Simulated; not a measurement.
# CH7NO3Zr: single points with varied inputs

Aim: run CH7NO3Zr under a spread of inputs, and see what each costs and gives.

Computed with an electronic-structure code, Gaussian basis. Level: the settings change from run to run.

**1. The molecule**

An earlier PBE0-D4 in a triple-zeta def2 set relaxation fixed the geometry. Zr takes a core potential in def2 sets; no spin-orbit term is included.

SMILES `C[O][Zr]([NH2])([OH])[OH]`, 13 atoms, charge 0, spin multiplicity 1.

Atoms are counted from 1 here; the program's logs count them from 0.

Bond lengths: C1–O2 1.386 Å, C1–H7 1.096 Å, C1–H8 1.096 Å, C1–H9 1.096 Å, O2–Zr3 1.926 Å, Zr3–N4 2.045 Å, Zr3–O5 1.937 Å, Zr3–O6 1.937 Å, N4–H10 1.010 Å, N4–H11 1.010 Å, O5–H12 0.952 Å, O6–H13 0.952 Å. Angles: O2–C1–H7 111.0°, O2–C1–H8 110.6°, O2–C1–H9 111.0°, H7–C1–H8 108.1°, H7–C1–H9 108.0°, H8–C1–H9 108.1°, C1–O2–Zr3 167.2°, O2–Zr3–N4 110.5°, O2–Zr3–O5 108.5°, O2–Zr3–O6 108.4°, N4–Zr3–O5 107.0°, N4–Zr3–O6 107.1°, O5–Zr3–O6 115.3°, Zr3–N4–H10 125.6°, Zr3–N4–H11 125.7°, H10–N4–H11 108.7°, Zr3–O5–H12 157.9°, Zr3–O6–H13 157.7°.

**2. BLYP/STO-3G**

Options: multiplicity 3, the search for lower states set to full.

in.yaml reads:

```yaml
crystal:
  periodic: [false, false, false]
  atoms:
    - {symbol: C, position_ang: [-1.999205, 1.330640, -0.323919]}
    - {symbol: O, position_ang: [-0.717442, 0.831896, -0.155188]}
    - {symbol: Zr, position_ang: [0.862148, -0.239483, 0.102073]}
    - {symbol: N, position_ang: [0.367427, -2.216215, 0.279024]}
    - {symbol: O, position_ang: [1.979349, -0.072477, -1.470884]}
    - {symbol: O, position_ang: [1.695951, 0.289146, 1.768174]}
    - {symbol: H, position_ang: [-2.474689, 0.899331, -1.212537]}
    - {symbol: H, position_ang: [-1.975967, 2.419770, -0.445749]}
    - {symbol: H, position_ang: [-2.628130, 1.099028, 0.543595]}
    - {symbol: H, position_ang: [0.302815, -2.877289, -0.482254]}
    - {symbol: H, position_ang: [0.159195, -2.696156, 1.143332]}
    - {symbol: H, position_ang: [2.423134, 0.355469, -2.196269]}
    - {symbol: H, position_ang: [2.005413, 0.876350, 2.450622]}
basis:
  gaussian: {orbitals: STO-3G}
magnetization: {spin_polarized: true, initial_magnetization: 2}
hamiltonian: {xc: {name: BLYP}}
scf: {lower_state_search: full}
```

Launch:

```
dft run in.yaml --threads 2 --pin off --events-out ev --progress --plain --max-ram 22528MiB --backend cpu
```

Log:

```text
Functional definition: BLYP
  name "BLYP"
  cite "Becke, Phys. Rev. A 38, 3098 (1988) doi:10.1103/PhysRevA.38.3098"
  cite "Lee, Yang & Parr, Phys. Rev. B 37, 785 (1988) doi:10.1103/PhysRevB.37.785"
  parameter beta = 0.0042
  parameter a = 0.04918
  parameter b = 0.132
  parameter c = 0.2533
  parameter d = 0.349
  exchange = b88_x(beta = beta)
  correlation = lyp_c(a = a, b = b, c = c, d = d)
782 factors; integrals over basis functions are off by at most 1.0e-4 eV
mean field evaluation 1: about -104027.2378 eV, gradient 2.3e1 eV
mean field evaluation 2: about -104027.1045 eV, gradient 2.3e1 eV
mean field evaluation 4: about -104028.4611 eV, gradient 1.9e1 eV
mean field evaluation 8: about -104031.1153 eV, gradient 4.3e0 eV
mean field evaluation 16: about -104031.2620 eV, gradient 3.1e-2 eV
mean field evaluation 32: about -104031.2620 eV, gradient 4.8e-6 eV
mean field evaluation 64: about -104031.1753 eV, gradient 1.4e0 eV
mean field evaluation 96: about -104030.3737 eV, gradient 2.3e0 eV
mean field evaluation 128: about -104031.2418 eV, gradient 1.8e-1 eV
mean field evaluation 160: about -104029.8168 eV, gradient 1.8e0 eV
mean field evaluation 192: about -103907.1430 eV, gradient 1.2e2 eV
mean field evaluation 224: about -104031.2620 eV, gradient 1.8e-3 eV
mean field evaluation 256: about -104031.2620 eV, gradient 1.1e-4 eV
mean field evaluation 288: about -104031.2620 eV, gradient 3.5e-5 eV
mean field evaluation 320: about -103926.7930 eV, gradient 9.9e1 eV
mean field -104031.26199989 eV, -3823.0783635739 hartree, gradient 4.8e-6 eV, S^2 2.003114; 17 other end points of the search recorded, 0 dependent functions left out
reference -104031.26235671 eV, -3823.0783766867 hartree; 43, 41 occupied and 16, 18 virtual orbitals, 782 factors
Total energy: -104031.26235671 eV, -3823.0783766867 hartree
```

Wall time 29 s (2 threads of AMD EPYC 7R13, shared host).

⟨S²⟩ 2.003.

**3. LC-wPBE/def2-SVP**

Set apart from the defaults: unrestricted orbitals, coordinates scaled by 1.05.

in.yaml reads:

```yaml
crystal:
  periodic: [false, false, false]
  atoms:
    - {symbol: C, position_ang: [-2.099165, 1.397172, -0.340115]}
    - {symbol: O, position_ang: [-0.753314, 0.873490, -0.162947]}
    - {symbol: Zr, position_ang: [0.905255, -0.251457, 0.107177]}
    - {symbol: N, position_ang: [0.385799, -2.327026, 0.292975]}
    - {symbol: O, position_ang: [2.078317, -0.076101, -1.544428]}
    - {symbol: O, position_ang: [1.780749, 0.303603, 1.856583]}
    - {symbol: H, position_ang: [-2.598424, 0.944298, -1.273164]}
    - {symbol: H, position_ang: [-2.074766, 2.540759, -0.468036]}
    - {symbol: H, position_ang: [-2.759536, 1.153979, 0.570774]}
    - {symbol: H, position_ang: [0.317956, -3.021153, -0.506367]}
    - {symbol: H, position_ang: [0.167155, -2.830964, 1.200499]}
    - {symbol: H, position_ang: [2.544291, 0.373242, -2.306082]}
    - {symbol: H, position_ang: [2.105683, 0.920167, 2.573153]}
basis:
  gaussian: {orbitals: def2-SVP}
magnetization: {spin_polarized: true, initial_magnetization: 0}
hamiltonian: {xc: {name: LC-wPBE}}
```

Same command.

Log:

```text
Functional definition: LC-wPBE
  name "LC-wPBE"
  cite "Vydrov & Scuseria, J. Chem. Phys. 125, 234109 (2006) doi:10.1063/1.2409292"
  cite "Heyd & Scuseria, J. Chem. Phys. 120, 7274 (2004) doi:10.1063/1.1668634"
  cite "Ernzerhof & Perdew, J. Chem. Phys. 109, 3313 (1998) doi:10.1063/1.476928"
  cite "Perdew, Burke & Ernzerhof, Phys. Rev. Lett. 77, 3865 (1996) doi:10.1103/PhysRevLett.77.3865"
  parent pbe
  parameter omega = 0.4/bohr
  exchange = pbe_x_sr(omega) + exact_x_lr(omega)
  correlation = pbe_c
1443 factors; their error is unknown
458 factors; integrals over basis functions are off by at most 1.9e-5 eV
mean field evaluation 1: about -10041.1414 eV, gradient 6.4e1 eV
mean field evaluation 2: about -10029.7388 eV, gradient 8.6e1 eV
mean field evaluation 4: about -10056.5826 eV, gradient 2.2e0 eV
mean field evaluation 8: about -10056.6015 eV, gradient 8.1e-2 eV
mean field evaluation 16: about -10056.5558 eV, gradient 9.3e-5 eV
mean field -10056.55579624 eV, -369.5716089333 hartree, gradient 4.0e-5 eV, S^2 0.000000; 0 other end points of the search recorded, 0 dependent functions left out
reference -10056.55579625 eV, -369.5716089339 hartree; 28, 28 occupied and 108, 108 virtual orbitals, 1443 factors
Total energy: -10056.55579625 eV, -369.5716089339 hartree
```

It took 6 s on 2 threads of AMD EPYC 7R13, shared host.

⟨S²⟩ 0.000.

**4. wPBEh/def2-TZVP**

in.yaml reads:

```yaml
crystal:
  periodic: [false, false, false]
  atoms:
    - {symbol: C, position_ang: [-1.999205, 1.330640, -0.323919]}
    - {symbol: O, position_ang: [-0.717442, 0.831896, -0.155188]}
    - {symbol: Zr, position_ang: [0.862148, -0.239483, 0.102073]}
    - {symbol: N, position_ang: [0.367427, -2.216215, 0.279024]}
    - {symbol: O, position_ang: [1.979349, -0.072477, -1.470884]}
    - {symbol: O, position_ang: [1.695951, 0.289146, 1.768174]}
    - {symbol: H, position_ang: [-2.474689, 0.899331, -1.212537]}
    - {symbol: H, position_ang: [-1.975967, 2.419770, -0.445749]}
    - {symbol: H, position_ang: [-2.628130, 1.099028, 0.543595]}
    - {symbol: H, position_ang: [0.302815, -2.877289, -0.482254]}
    - {symbol: H, position_ang: [0.159195, -2.696156, 1.143332]}
    - {symbol: H, position_ang: [2.423134, 0.355469, -2.196269]}
    - {symbol: H, position_ang: [2.005413, 0.876350, 2.450622]}
basis:
  gaussian: {orbitals: def2-TZVP}
hamiltonian: {xc: {name: wPBEh}}
```

The command is unchanged.

Log:

```text
Functional definition: wPBEh
  name "wPBEh"
  cite "Heyd, Scuseria & Ernzerhof, J. Chem. Phys. 118, 8207 (2003) doi:10.1063/1.1564060"
  cite "Krukau, Vydrov, Izmaylov & Scuseria, J. Chem. Phys. 125, 224106 (2006) doi:10.1063/1.2404663"
  cite "Heyd & Scuseria, J. Chem. Phys. 120, 7274 (2004) doi:10.1063/1.1668634"
  cite "Ernzerhof & Perdew, J. Chem. Phys. 109, 3313 (1998) doi:10.1063/1.476928"
  cite "Perdew, Burke & Ernzerhof, Phys. Rev. Lett. 77, 3865 (1996) doi:10.1103/PhysRevLett.77.3865"
  parent pbe
  parameter a = 0.25
  parameter omega = 0.11/bohr
  exchange = wpbe_x - a*pbe_x_sr(omega) + a*exact_x_sr(omega)
  correlation = pbe_c
1495 factors; their error is unknown
121 factors; integrals over basis functions are off by at most 5.6e-7 eV
mean field evaluation 1: about -10039.0336 eV, gradient 1.2e2 eV
mean field evaluation 2: about -9951.1202 eV, gradient 2.4e2 eV
mean field evaluation 4: about -10063.1106 eV, gradient 1.2e1 eV
mean field evaluation 8: about -10063.4321 eV, gradient 1.5e-1 eV
mean field evaluation 16: about -10063.4649 eV, gradient 1.3e-4 eV
mean field -10063.46492629 eV, -369.8255147797 hartree, gradient 4.9e-5 eV, S^2 0.000000; 0 other end points of the search recorded, 0 dependent functions left out
reference -10063.46501568 eV, -369.8255180648 hartree; 28, 28 occupied and 209, 209 virtual orbitals, 1495 factors
Total energy: -10063.46501568 eV, -369.8255180648 hartree
```

Wall time 8 s (2 threads of AMD EPYC 7R13, shared host).

**5. CCSD(T)/def2-TZVP**

This run has density fitting with def2-universal-jkfit, correlated electrons set to all, 2 DIIS vectors.

Edit in.yaml of step 4 so:

```diff
@@ -17,3 +17,4 @@
 basis:
-  gaussian: {orbitals: def2-TZVP}
-hamiltonian: {xc: {name: wPBEh}}
+  gaussian: {orbitals: def2-TZVP, fitting: {mean_field: def2-universal-jkfit}}
+hamiltonian: {xc: {name: HF}}
+correlation: {method: ccsd_t, electrons: all, diis_vectors: 2}
```

Launch:

```
dft run in.yaml --threads 2 --pin off --events-out ev --progress --plain --max-ram 22528MiB --backend cuda --devices 0, --max-vram 18GiB
```

Log:

```text
Functional definition: HF
  name "HF"
  cite "Fock, Z. Phys. 61, 126 (1930) doi:10.1007/BF01340294"
  parent pbe
  exchange = exact_x
  correlation = 0
764 factors; integrals over basis functions are off by at most 9.2e-1 eV
mean field evaluation 1: about -10000.8501 eV, gradient 7.5e1 eV
mean field evaluation 2: about -10005.9070 eV, gradient 5.3e1 eV
mean field evaluation 4: about -10010.5426 eV, gradient 1.4e0 eV
mean field evaluation 8: about -10010.5485 eV, gradient 2.5e-6 eV
mean field -10010.54851184 eV, -367.8808724166 hartree, gradient 2.5e-6 eV, S^2 0.000000; 0 other end points of the search recorded, 0 dependent functions left out
reference -10010.54851184 eV, -367.8808724166 hartree; 28, 28 occupied and 209, 209 virtual orbitals, 764 factors
second order -40.92880252 eV of doubles, -0.00000000 eV of singles
cycle   1  -40.32235696 eV  change    6.1e-1 eV  update   1.6e-1
cycle   2  -41.21386673 eV  change   -8.9e-1 eV  update   6.0e-2
cycle   3  -41.48827048 eV  change   -2.7e-1 eV  update   2.7e-2
cycle   4  -41.45497130 eV  change    3.3e-2 eV  update   8.2e-3
cycle   5  -41.47360792 eV  change   -1.9e-2 eV  update   3.4e-3
cycle   6  -41.47052148 eV  change    3.1e-3 eV  update   1.3e-3
cycle   7  -41.46760480 eV  change    2.9e-3 eV  update   4.7e-4
cycle   8  -41.46656857 eV  change    1.0e-3 eV  update   2.3e-4
cycle   9  -41.46619416 eV  change    3.7e-4 eV  update   9.5e-5
cycle  10  -41.46615140 eV  change    4.3e-5 eV  update   3.6e-5
cycle  11  -41.46611949 eV  change    3.2e-5 eV  update   1.7e-5
perturbative correction -1.50356742 eV, -0.0552550836 hartree
Total energy: -10053.51819876 eV, -369.4599792849 hartree
```

It took 8.6 s on 1 × H100 (card shared with other runs) with 2 threads of AMD EPYC 7R13, shared host; peak host memory 0.83 GiB.

T1 0.013.

**6. rPW86-PBE/def2-mTZVPP**

This run has multiplicity 3, restricted open-shell orbitals, D3(BJ) dispersion, high accuracy.

Edit in.yaml of step 5 so:

```diff
@@ -17,4 +17,5 @@
 basis:
-  gaussian: {orbitals: def2-TZVP, fitting: {mean_field: def2-universal-jkfit}}
-hamiltonian: {xc: {name: HF}}
-correlation: {method: ccsd_t, electrons: all, diis_vectors: 2}
+  gaussian: {orbitals: def2-mTZVPP}
+magnetization: {spin_polarized: false, initial_magnetization: 2}
+hamiltonian: {xc: {name: rPW86-PBE}, dispersion: d3bj}
+accuracy: high
```

Launch:

```
dft run in.yaml --threads 2 --pin off --events-out ev --progress --plain --max-ram 22528MiB --backend cpu
```

Log:

```text
Functional definition: rPW86-PBE
  name "rPW86-PBE"
  cite "Murray, Lee & Langreth, J. Chem. Theory Comput. 5, 2754 (2009) doi:10.1021/ct900365q"
  cite "Perdew, Burke & Ernzerhof, Phys. Rev. Lett. 77, 3865 (1996) doi:10.1103/PhysRevLett.77.3865"
  parent pbe
  exchange = rpw86_x
  correlation = pbe_c
3827 factors; integrals over basis functions are off by at most 2.9e-8 eV
mean field evaluation 1: about -10058.4500 eV, gradient 1.3e2 eV
mean field evaluation 2: about -10058.4477 eV, gradient 1.3e2 eV
mean field evaluation 4: about -10065.0890 eV, gradient 8.9e1 eV
mean field evaluation 8: about -10081.4491 eV, gradient 3.8e1 eV
mean field evaluation 16: about -10086.7445 eV, gradient 8.9e-1 eV
mean field evaluation 32: about -9866.9802 eV, gradient 2.1e2 eV
mean field evaluation 64: about -10086.7438 eV, gradient 4.4e-1 eV
mean field evaluation 96: about -10085.4618 eV, gradient 5.6e0 eV
mean field evaluation 128: about -10086.7575 eV, gradient 1.2e0 eV
mean field evaluation 160: about -10051.0685 eV, gradient 4.5e1 eV
mean field -10086.79054051 eV, -370.6827152917 hartree, gradient 4.3e-8 eV, S^2 2.000000; 10 other end points of the search recorded, 0 dependent functions left out
reference -10086.79056116 eV, -370.6827160504 hartree; 29, 27 occupied and 154, 156 virtual orbitals, 3827 factors
Total energy: -10087.02850228 eV, -370.6914602254 hartree
```

It took 3.4 min on 2 threads of AMD EPYC 7R13, shared host; peak memory 1.8 GiB.

(Continued in part 2 of 2.)
